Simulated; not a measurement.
# WHO (sextet): PBE, r2SCAN, PBE0, B3LYP over vertical spin and charge gaps and displaced geometries, def2-SVP

Aim: run WHO (sextet) with these functionals over vertical spin and charge gaps and displaced geometries, and hold them against the top wave-function level at the same points.

Program: an electronic-structure code, Gaussian basis. Level of theory: def2-SVP, all electrons in the functionals. These are calculated values, not measurements.

To be run: PBE, r2SCAN, PBE0, B3LYP, at charge 0, sextet; charge 0, quartet; charge 0, octet; charge 1, quintet; charge 1, septet; displaced geometry v1; displaced geometry v2.

31 further runs of the same task are left out: 6 for a known fault of the program, 10 that didn't finish, 15 set aside as unsound or not needed.

### Step 1. The geometry

The geometry is a PBE0/def2-TZVP stationary point (not a proven minimum). No spin-orbit coupling is included. Elements past krypton take def2 core potentials.

3 atoms, charge 0, spin multiplicity 6.

Atoms are counted from 1 here; the program's logs count them from 0.

Bond lengths: W1–O2 1.971 Å, W1–H3 1.725 Å. Angles: O2–W1–H3 121.7°.

No dispersion term is added. B3LYP takes the VWN-RPA correlation.

The geometry shown and the zero of energy belong to the point charge 0, sextet. The yardstick, UCCSD(T), and other wave-function levels (R restricted, U unrestricted, valence and pair active spaces) come from earlier runs.

### Step 2. PBE, charge 0, sextet

Input file in.yaml:

```yaml
crystal:
  periodic: [false, false, false]
  atoms:
    - {symbol: W, position_ang: [0.000000, -0.016260, 0.151778]}
    - {symbol: O, position_ang: [0.000000, 0.098866, -1.815880]}
    - {symbol: H, position_ang: [0.000000, 1.396412, 1.141010]}
basis:
  gaussian: {orbitals: def2-SVP}
magnetization: {spin_polarized: true, initial_magnetization: 5}
hamiltonian: {xc: {name: PBE}}
output: {orbitals: {seedname: orbitals}}
```

Started as:

```bash
dft run in.yaml --threads 1 --pin off --events-out ev --progress --plain --max-ram 2393MiB
```

Standard output (excerpt; [...] marks lines left out):

```text
Functional definition: PBE
  name "PBE"
  cite "Perdew, Burke & Ernzerhof, Phys. Rev. Lett. 77, 3865 (1996) doi:10.1103/PhysRevLett.77.3865"
  parent pbe
[...]
508 factors; their error is unknown
[...]
mean field -3880.92964616 eV, -142.6215339077 hartree, gradient 5.3e-6 eV, S^2 8.756363; 13 other end points of the search recorded, 0 dependent functions left out
reference -3880.92969287 eV, -142.6215356244 hartree; 14, 9 occupied and 37, 42 virtual orbitals, 508 factors
Total energy: -3880.92969287 eV, -142.6215356244 hartree
```

Wall time 13 s (1 thread of Arm Neoverse V1, shared host).

From the report: ⟨S²⟩ of the determinant 8.756 (pure sextet: 8.75).

### Step 3. PBE, charge 0, quartet

in.yaml, as its differences from that of step 2:

```diff
@@ -8,3 +8,3 @@
   gaussian: {orbitals: def2-SVP}
-magnetization: {spin_polarized: true, initial_magnetization: 5}
+magnetization: {spin_polarized: true, initial_magnetization: 3}
 hamiltonian: {xc: {name: PBE}}
```

The command is unchanged.

Standard output (excerpt; [...] marks lines left out):

```text
Functional definition: PBE
  name "PBE"
  cite "Perdew, Burke & Ernzerhof, Phys. Rev. Lett. 77, 3865 (1996) doi:10.1103/PhysRevLett.77.3865"
  parent pbe
[...]
508 factors; their error is unknown
[...]
mean field -3883.35589625 eV, -142.7106969539 hartree, gradient 8.8e-6 eV, S^2 3.843332; 6 other end points of the search recorded, 0 dependent functions left out
reference -3883.35594200 eV, -142.7106986352 hartree; 13, 10 occupied and 38, 41 virtual orbitals, 508 factors
Total energy: -3883.35594200 eV, -142.7106986352 hartree
```

It took 6 s on 1 thread of Arm Neoverse V1, shared host.

From the report: ⟨S²⟩ of the determinant 3.843 (pure quartet: 3.75).

From charge 0, sextet: -2.426 eV.

### Step 4. PBE, charge 0, octet

in.yaml, as its differences from that of step 3:

```diff
@@ -8,3 +8,3 @@
   gaussian: {orbitals: def2-SVP}
-magnetization: {spin_polarized: true, initial_magnetization: 3}
+magnetization: {spin_polarized: true, initial_magnetization: 7}
 hamiltonian: {xc: {name: PBE}}
```

Launched as before.

Standard output (excerpt; [...] marks lines left out):

```text
Functional definition: PBE
  name "PBE"
  cite "Perdew, Burke & Ernzerhof, Phys. Rev. Lett. 77, 3865 (1996) doi:10.1103/PhysRevLett.77.3865"
  parent pbe
[...]
508 factors; their error is unknown
[...]
mean field -3876.55590297 eV, -142.4608018103 hartree, gradient 6.2e-6 eV, S^2 15.753769; 8 other end points of the search recorded, 0 dependent functions left out
reference -3876.55595243 eV, -142.4608036277 hartree; 15, 8 occupied and 36, 43 virtual orbitals, 508 factors
Total energy: -3876.55595243 eV, -142.4608036277 hartree
```

Wall time 9 s (1 thread of Arm Neoverse V1, shared host).

From the report: ⟨S²⟩ of the determinant 15.754 (pure octet: 15.75).

From charge 0, sextet: +4.374 eV.

### Step 5. PBE, charge 1, quintet

in.yaml, as its differences from that of step 4:

```diff
@@ -8,3 +8,4 @@
   gaussian: {orbitals: def2-SVP}
-magnetization: {spin_polarized: true, initial_magnetization: 7}
+total_charge: 1
+magnetization: {spin_polarized: true, initial_magnetization: 4}
 hamiltonian: {xc: {name: PBE}}
```

The command is unchanged.

Standard output (excerpt; [...] marks lines left out):

```text
Functional definition: PBE
  name "PBE"
  cite "Perdew, Burke & Ernzerhof, Phys. Rev. Lett. 77, 3865 (1996) doi:10.1103/PhysRevLett.77.3865"
  parent pbe
[...]
508 factors; their error is unknown
[...]
mean field -3873.05741839 eV, -142.3322348734 hartree, gradient 1.5e-5 eV, S^2 6.013772; 11 other end points of the search recorded, 0 dependent functions left out
reference -3873.05746632 eV, -142.3322366345 hartree; 13, 9 occupied and 38, 42 virtual orbitals, 508 factors
Total energy: -3873.05746632 eV, -142.3322366345 hartree
```

It took 17 s on 1 thread of Arm Neoverse V1, shared host.

From the report: ⟨S²⟩ of the determinant 6.014 (pure quintet: 6.00).

From charge 0, sextet: +7.872 eV.

### Step 6. PBE, charge 1, septet

in.yaml, as its differences from that of step 5:

```diff
@@ -9,3 +9,3 @@
 total_charge: 1
-magnetization: {spin_polarized: true, initial_magnetization: 4}
+magnetization: {spin_polarized: true, initial_magnetization: 6}
 hamiltonian: {xc: {name: PBE}}
```

The command is unchanged.

Standard output (excerpt; [...] marks lines left out):

```text
Functional definition: PBE
  name "PBE"
  cite "Perdew, Burke & Ernzerhof, Phys. Rev. Lett. 77, 3865 (1996) doi:10.1103/PhysRevLett.77.3865"
  parent pbe
[...]
508 factors; their error is unknown
[...]
mean field -3870.20955128 eV, -142.2275776873 hartree, gradient 1.3e-5 eV, S^2 12.004899; 11 other end points of the search recorded, 0 dependent functions left out
reference -3870.20960092 eV, -142.2275795115 hartree; 14, 8 occupied and 37, 43 virtual orbitals, 508 factors
Total energy: -3870.20960092 eV, -142.2275795115 hartree
```

Wall time 9.5 s (1 thread of Arm Neoverse V1, shared host).

From the report: ⟨S²⟩ of the determinant 12.005 (pure septet: 12.00).

From charge 0, sextet: +10.720 eV.

### Step 7. PBE, displaced geometry v1

Input file in.yaml:

```yaml
crystal:
  periodic: [false, false, false]
  atoms:
    - {symbol: W, position_ang: [-0.000170, -0.015191, 0.152937]}
    - {symbol: O, position_ang: [-0.001003, 0.083792, -1.825875]}
    - {symbol: H, position_ang: [0.046961, 1.440648, 1.088402]}
basis:
  gaussian: {orbitals: def2-SVP}
magnetization: {spin_polarized: true, initial_magnetization: 5}
hamiltonian: {xc: {name: PBE}}
output: {orbitals: {seedname: orbitals}}
```

Launched as before.

Standard output (excerpt; [...] marks lines left out):

```text
Functional definition: PBE
  name "PBE"
  cite "Perdew, Burke & Ernzerhof, Phys. Rev. Lett. 77, 3865 (1996) doi:10.1103/PhysRevLett.77.3865"
  parent pbe
[...]
508 factors; their error is unknown
[...]
mean field -3880.90620797 eV, -142.6206725703 hartree, gradient 5.9e-6 eV, S^2 8.757132; 16 other end points of the search recorded, 0 dependent functions left out
reference -3880.90625463 eV, -142.6206742850 hartree; 14, 9 occupied and 37, 42 virtual orbitals, 508 factors
Total energy: -3880.90625463 eV, -142.6206742850 hartree
```

Wall time 19 s (1 thread of Arm Neoverse V1, shared host).

From the report: ⟨S²⟩ of the determinant 8.757 (pure sextet: 8.75).

From charge 0, sextet: +0.023 eV.

### Step 8. PBE, displaced geometry v2

Input file in.yaml:

```yaml
crystal:
  periodic: [false, false, false]
  atoms:
    - {symbol: W, position_ang: [0.013577, -0.016807, 0.150838]}
    - {symbol: O, position_ang: [-0.151297, 0.106693, -1.805227]}
    - {symbol: H, position_ang: [-0.074677, 1.371815, 1.143483]}
basis:
  gaussian: {orbitals: def2-SVP}
magnetization: {spin_polarized: true, initial_magnetization: 5}
hamiltonian: {xc: {name: PBE}}
output: {orbitals: {seedname: orbitals}}
```

Launched as before.

Standard output (excerpt; [...] marks lines left out):

```text
Functional definition: PBE
  name "PBE"
  cite "Perdew, Burke & Ernzerhof, Phys. Rev. Lett. 77, 3865 (1996) doi:10.1103/PhysRevLett.77.3865"
  parent pbe
[...]
508 factors; their error is unknown
[...]
mean field -3880.92866388 eV, -142.6214978095 hartree, gradient 7.9e-6 eV, S^2 8.756223; 13 other end points of the search recorded, 0 dependent functions left out
reference -3880.92871061 eV, -142.6214995270 hartree; 14, 9 occupied and 37, 42 virtual orbitals, 508 factors
Total energy: -3880.92871061 eV, -142.6214995270 hartree
```

It took 13 s on 1 thread of Arm Neoverse V1, shared host.

From the report: ⟨S²⟩ of the determinant 8.756 (pure sextet: 8.75).

From charge 0, sextet: +0.001 eV.

### Step 9. r2SCAN, charge 0, sextet

Input file in.yaml:

```yaml
crystal:
  periodic: [false, false, false]
  atoms:
    - {symbol: W, position_ang: [0.000000, -0.016260, 0.151778]}
    - {symbol: O, position_ang: [0.000000, 0.098866, -1.815880]}
    - {symbol: H, position_ang: [0.000000, 1.396412, 1.141010]}
basis:
  gaussian: {orbitals: def2-SVP}
magnetization: {spin_polarized: true, initial_magnetization: 5}
hamiltonian: {xc: {name: r2SCAN}}
output: {forces: true}
```

Same command.

Standard output:

```text
Functional definition: r2SCAN
  name "r2SCAN"
  cite "Furness, Kaplan, Ning, Perdew & Sun, J. Phys. Chem. Lett. 11, 8208 (2020) doi:10.1021/acs.jpclett.0c02405"
  cite "Furness, Kaplan, Ning, Perdew & Sun, J. Phys. Chem. Lett. 11, 9248 (2020) doi:10.1021/acs.jpclett.0c03077"
  parent r2scan
  parameter k0 = 0.174
  parameter k1 = 0.065
  parameter a1 = 4.9479
  exchange = r2scan_x(k0 = k0, k1 = k1, a1 = a1)
  correlation = r2scan_c
508 factors; their error is unknown
mean field evaluation 1: about -3880.0514 eV, gradient 2.1e1 eV
mean field evaluation 2: about -3865.9771 eV, gradient 6.1e1 eV
mean field evaluation 4: about -3882.0861 eV, gradient 5.6e0 eV
mean field evaluation 8: about -3882.2552 eV, gradient 1.1e-1 eV
mean field evaluation 16: about -3882.2315 eV, gradient 1.6e-3 eV
mean field evaluation 32: about -3882.2429 eV, gradient 6.2e-3 eV
mean field evaluation 64: about -3882.2416 eV, gradient 7.0e-9 eV
mean field evaluation 96: about -3882.2315 eV, gradient 4.2e-2 eV
mean field evaluation 128: about -3882.0942 eV, gradient 1.2e0 eV
mean field -3882.24156575 eV, -142.6697460635 hartree, gradient 7.0e-9 eV, S^2 8.767957; 11 other end points of the search recorded, 0 dependent functions left out
the calculation of the forces begins
reference -3882.24159314 eV, -142.6697470699 hartree; 14, 9 occupied and 37, 42 virtual orbitals, 508 factors
Total energy: -3882.24159314 eV, -142.6697470699 hartree
Atom 0 at     0.000000    -0.016260     0.151778 Å, force    -0.000000     0.103839     0.115180 eV/Å
Atom 1 at     0.000000     0.098866    -1.815880 Å, force     0.000000    -0.044748    -0.148208 eV/Å
Atom 2 at     0.000000     1.396412     1.141010 Å, force    -0.000000    -0.059091     0.033027 eV/Å
Dipole moment:    -0.006159    -0.320537     0.318415 e Å
```

Wall time 60 s (1 thread of Arm Neoverse V1, shared host).

From the report: ⟨S²⟩ of the determinant 8.768 (pure sextet: 8.75).

### Step 10. r2SCAN, charge 0, quartet

in.yaml, as its differences from that of step 9:

```diff
@@ -8,3 +8,3 @@
   gaussian: {orbitals: def2-SVP}
-magnetization: {spin_polarized: true, initial_magnetization: 5}
+magnetization: {spin_polarized: true, initial_magnetization: 3}
 hamiltonian: {xc: {name: r2SCAN}}
```

The command is unchanged.

Standard output:

```text
Functional definition: r2SCAN
  name "r2SCAN"
  cite "Furness, Kaplan, Ning, Perdew & Sun, J. Phys. Chem. Lett. 11, 8208 (2020) doi:10.1021/acs.jpclett.0c02405"
  cite "Furness, Kaplan, Ning, Perdew & Sun, J. Phys. Chem. Lett. 11, 9248 (2020) doi:10.1021/acs.jpclett.0c03077"
  parent r2scan
  parameter k0 = 0.174
  parameter k1 = 0.065
  parameter a1 = 4.9479
  exchange = r2scan_x(k0 = k0, k1 = k1, a1 = a1)
  correlation = r2scan_c
508 factors; their error is unknown
mean field evaluation 1: about -3874.2360 eV, gradient 4.6e1 eV
mean field evaluation 2: about -3651.2639 eV, gradient 1.5e2 eV
mean field evaluation 4: about -3883.7949 eV, gradient 8.6e0 eV
mean field evaluation 8: about -3884.2587 eV, gradient 1.1e0 eV
mean field evaluation 16: about -3884.2421 eV, gradient 2.7e-3 eV
mean field evaluation 32: about -3883.5142 eV, gradient 6.7e-1 eV
mean field -3884.24209815 eV, -142.7432642731 hartree, gradient 4.4e-5 eV, S^2 3.957410; 5 other end points of the search recorded, 0 dependent functions left out
the calculation of the forces begins
reference -3884.24212597 eV, -142.7432652956 hartree; 13, 10 occupied and 38, 41 virtual orbitals, 508 factors
Total energy: -3884.24212597 eV, -142.7432652956 hartree
Atom 0 at     0.000000    -0.016260     0.151778 Å, force    -0.000000     0.460145    -6.847726 eV/Å
Atom 1 at     0.000000     0.098866    -1.815880 Å, force     0.000000    -0.468881     6.737607 eV/Å
Atom 2 at     0.000000     1.396412     1.141010 Å, force    -0.000000     0.008736     0.110119 eV/Å
Dipole moment:    -0.000000    -0.324118     0.727479 e Å
```

Run time: 9 s. Hardware: 1 thread of Arm Neoverse V1, shared host.

From the report: ⟨S²⟩ of the determinant 3.957 (pure quartet: 3.75).

From charge 0, sextet: -2.001 eV.

### Step 11. r2SCAN, charge 0, octet

in.yaml, as its differences from that of step 10:

```diff
@@ -8,4 +8,3 @@
   gaussian: {orbitals: def2-SVP}
-magnetization: {spin_polarized: true, initial_magnetization: 3}
+magnetization: {spin_polarized: true, initial_magnetization: 7}
 hamiltonian: {xc: {name: r2SCAN}}
-output: {forces: true}
```

Launched as before.

Standard output (excerpt; [...] marks lines left out):

```text
Functional definition: r2SCAN
  name "r2SCAN"
  cite "Furness, Kaplan, Ning, Perdew & Sun, J. Phys. Chem. Lett. 11, 8208 (2020) doi:10.1021/acs.jpclett.0c02405"
  cite "Furness, Kaplan, Ning, Perdew & Sun, J. Phys. Chem. Lett. 11, 9248 (2020) doi:10.1021/acs.jpclett.0c03077"
  parent r2scan
[...]
508 factors; their error is unknown
[...]
mean field -3877.95454386 eV, -142.5122009148 hartree, gradient 7.9e-6 eV, S^2 15.758179; 8 other end points of the search recorded, 0 dependent functions left out
reference -3877.95457042 eV, -142.5122018911 hartree; 15, 8 occupied and 36, 43 virtual orbitals, 508 factors
Total energy: -3877.95457042 eV, -142.5122018911 hartree
```

Run time: 19 s. Hardware: 1 thread of Arm Neoverse V1, shared host.

From the report: ⟨S²⟩ of the determinant 15.758 (pure octet: 15.75).

From charge 0, sextet: +4.287 eV.

### Step 12. r2SCAN, charge 1, quintet

in.yaml, as its differences from that of step 11:

```diff
@@ -8,3 +8,5 @@
   gaussian: {orbitals: def2-SVP}
-magnetization: {spin_polarized: true, initial_magnetization: 7}
+total_charge: 1
+magnetization: {spin_polarized: true, initial_magnetization: 4}
 hamiltonian: {xc: {name: r2SCAN}}
+output: {forces: true}
```

Launched as before.

Standard output:

```text
Functional definition: r2SCAN
  name "r2SCAN"
  cite "Furness, Kaplan, Ning, Perdew & Sun, J. Phys. Chem. Lett. 11, 8208 (2020) doi:10.1021/acs.jpclett.0c02405"
  cite "Furness, Kaplan, Ning, Perdew & Sun, J. Phys. Chem. Lett. 11, 9248 (2020) doi:10.1021/acs.jpclett.0c03077"
  parent r2scan
  parameter k0 = 0.174
  parameter k1 = 0.065
  parameter a1 = 4.9479
  exchange = r2scan_x(k0 = k0, k1 = k1, a1 = a1)
  correlation = r2scan_c
508 factors; their error is unknown
mean field evaluation 1: about -3841.4312 eV, gradient 7.9e1 eV
mean field evaluation 2: about -3513.2096 eV, gradient 1.7e2 eV
mean field evaluation 4: about -3872.9720 eV, gradient 1.3e1 eV
mean field evaluation 8: about -3874.1830 eV, gradient 6.2e-1 eV
mean field evaluation 16: about -3874.1624 eV, gradient 3.2e-3 eV
mean field evaluation 32: about -3841.4312 eV, gradient 7.9e1 eV
mean field evaluation 64: about -3873.1756 eV, gradient 2.7e-4 eV
mean field evaluation 96: about -3874.1541 eV, gradient 1.3e0 eV
mean field -3874.16241912 eV, -142.3728429012 hartree, gradient 1.5e-5 eV, S^2 6.017110; 13 other end points of the search recorded, 0 dependent functions left out
the calculation of the forces begins
reference -3874.16244089 eV, -142.3728437010 hartree; 13, 9 occupied and 38, 42 virtual orbitals, 508 factors
Total energy: -3874.16244089 eV, -142.3728437010 hartree
Atom 0 at     0.000000    -0.016260     0.151778 Å, force    -0.000000     0.723923    -2.793054 eV/Å
Atom 1 at     0.000000     0.098866    -1.815880 Å, force     0.000000    -0.243340     3.038247 eV/Å
Atom 2 at     0.000000     1.396412     1.141010 Å, force     0.000000    -0.480583    -0.245193 eV/Å
Dipole moment:    -0.000000    -0.210179     0.480387 e Å
```

Wall time 27 s (1 thread of Arm Neoverse V1, shared host).

From the report: ⟨S²⟩ of the determinant 6.017 (pure quintet: 6.00).

From charge 0, sextet: +8.079 eV.

### Step 13. r2SCAN, charge 1, septet

in.yaml, as its differences from that of step 12:

```diff
@@ -9,3 +9,3 @@
 total_charge: 1
-magnetization: {spin_polarized: true, initial_magnetization: 4}
+magnetization: {spin_polarized: true, initial_magnetization: 6}
 hamiltonian: {xc: {name: r2SCAN}}
```

Launched as before.

Standard output:

```text
Functional definition: r2SCAN
  name "r2SCAN"
  cite "Furness, Kaplan, Ning, Perdew & Sun, J. Phys. Chem. Lett. 11, 8208 (2020) doi:10.1021/acs.jpclett.0c02405"
  cite "Furness, Kaplan, Ning, Perdew & Sun, J. Phys. Chem. Lett. 11, 9248 (2020) doi:10.1021/acs.jpclett.0c03077"
  parent r2scan
  parameter k0 = 0.174
  parameter k1 = 0.065
  parameter a1 = 4.9479
  exchange = r2scan_x(k0 = k0, k1 = k1, a1 = a1)
  correlation = r2scan_c
508 factors; their error is unknown
mean field evaluation 1: about -3861.4198 eV, gradient 4.6e1 eV
mean field evaluation 2: about -3717.2469 eV, gradient 1.3e2 eV
mean field evaluation 4: about -3867.6541 eV, gradient 2.8e1 eV
mean field evaluation 8: about -3871.5935 eV, gradient 2.8e-1 eV
mean field evaluation 16: about -3871.5693 eV, gradient 2.2e-3 eV
mean field evaluation 32: about -3871.1007 eV, gradient 3.3e0 eV
mean field -3871.56926562 eV, -142.2775462676 hartree, gradient 8.9e-6 eV, S^2 12.011330; 5 other end points of the search recorded, 0 dependent functions left out
the calculation of the forces begins
reference -3871.56928618 eV, -142.2775470231 hartree; 14, 8 occupied and 37, 43 virtual orbitals, 508 factors
Total energy: -3871.56928618 eV, -142.2775470231 hartree
Atom 0 at     0.000000    -0.016260     0.151778 Å, force    -0.000000    -0.393959     0.537735 eV/Å
Atom 1 at     0.000000     0.098866    -1.815880 Å, force     0.000000    -0.268576    -1.497835 eV/Å
Atom 2 at     0.000000     1.396412     1.141010 Å, force    -0.000000     0.662535     0.960100 eV/Å
Dipole moment:    -0.000000     0.030731     0.337450 e Å
```

Wall time 8.5 s (1 thread of Arm Neoverse V1, shared host).

From the report: ⟨S²⟩ of the determinant 12.011 (pure septet: 12.00).

From charge 0, sextet: +10.672 eV.

### Step 14. r2SCAN, displaced geometry v1

Input file in.yaml:

```yaml
crystal:
  periodic: [false, false, false]
  atoms:
    - {symbol: W, position_ang: [-0.000170, -0.015191, 0.152937]}
    - {symbol: O, position_ang: [-0.001003, 0.083792, -1.825875]}
    - {symbol: H, position_ang: [0.046961, 1.440648, 1.088402]}
basis:
  gaussian: {orbitals: def2-SVP}
magnetization: {spin_polarized: true, initial_magnetization: 5}
hamiltonian: {xc: {name: r2SCAN}}
```

Same command.

Standard output (excerpt; [...] marks lines left out):

```text
Functional definition: r2SCAN
  name "r2SCAN"
  cite "Furness, Kaplan, Ning, Perdew & Sun, J. Phys. Chem. Lett. 11, 8208 (2020) doi:10.1021/acs.jpclett.0c02405"
  cite "Furness, Kaplan, Ning, Perdew & Sun, J. Phys. Chem. Lett. 11, 9248 (2020) doi:10.1021/acs.jpclett.0c03077"
  parent r2scan
[...]
508 factors; their error is unknown
[...]
mean field -3882.24018430 eV, -142.6696952962 hartree, gradient 6.2e-6 eV, S^2 8.771340; 5 other end points of the search recorded, 0 dependent functions left out
reference -3882.24021129 eV, -142.6696962879 hartree; 14, 9 occupied and 37, 42 virtual orbitals, 508 factors
Total energy: -3882.24021129 eV, -142.6696962879 hartree
```

Run time: 29 s. Hardware: 1 thread of Arm Neoverse V1, shared host.

From the report: ⟨S²⟩ of the determinant 8.771 (pure sextet: 8.75).

From charge 0, sextet: +0.001 eV.

(Continued in part 2 of 3.)
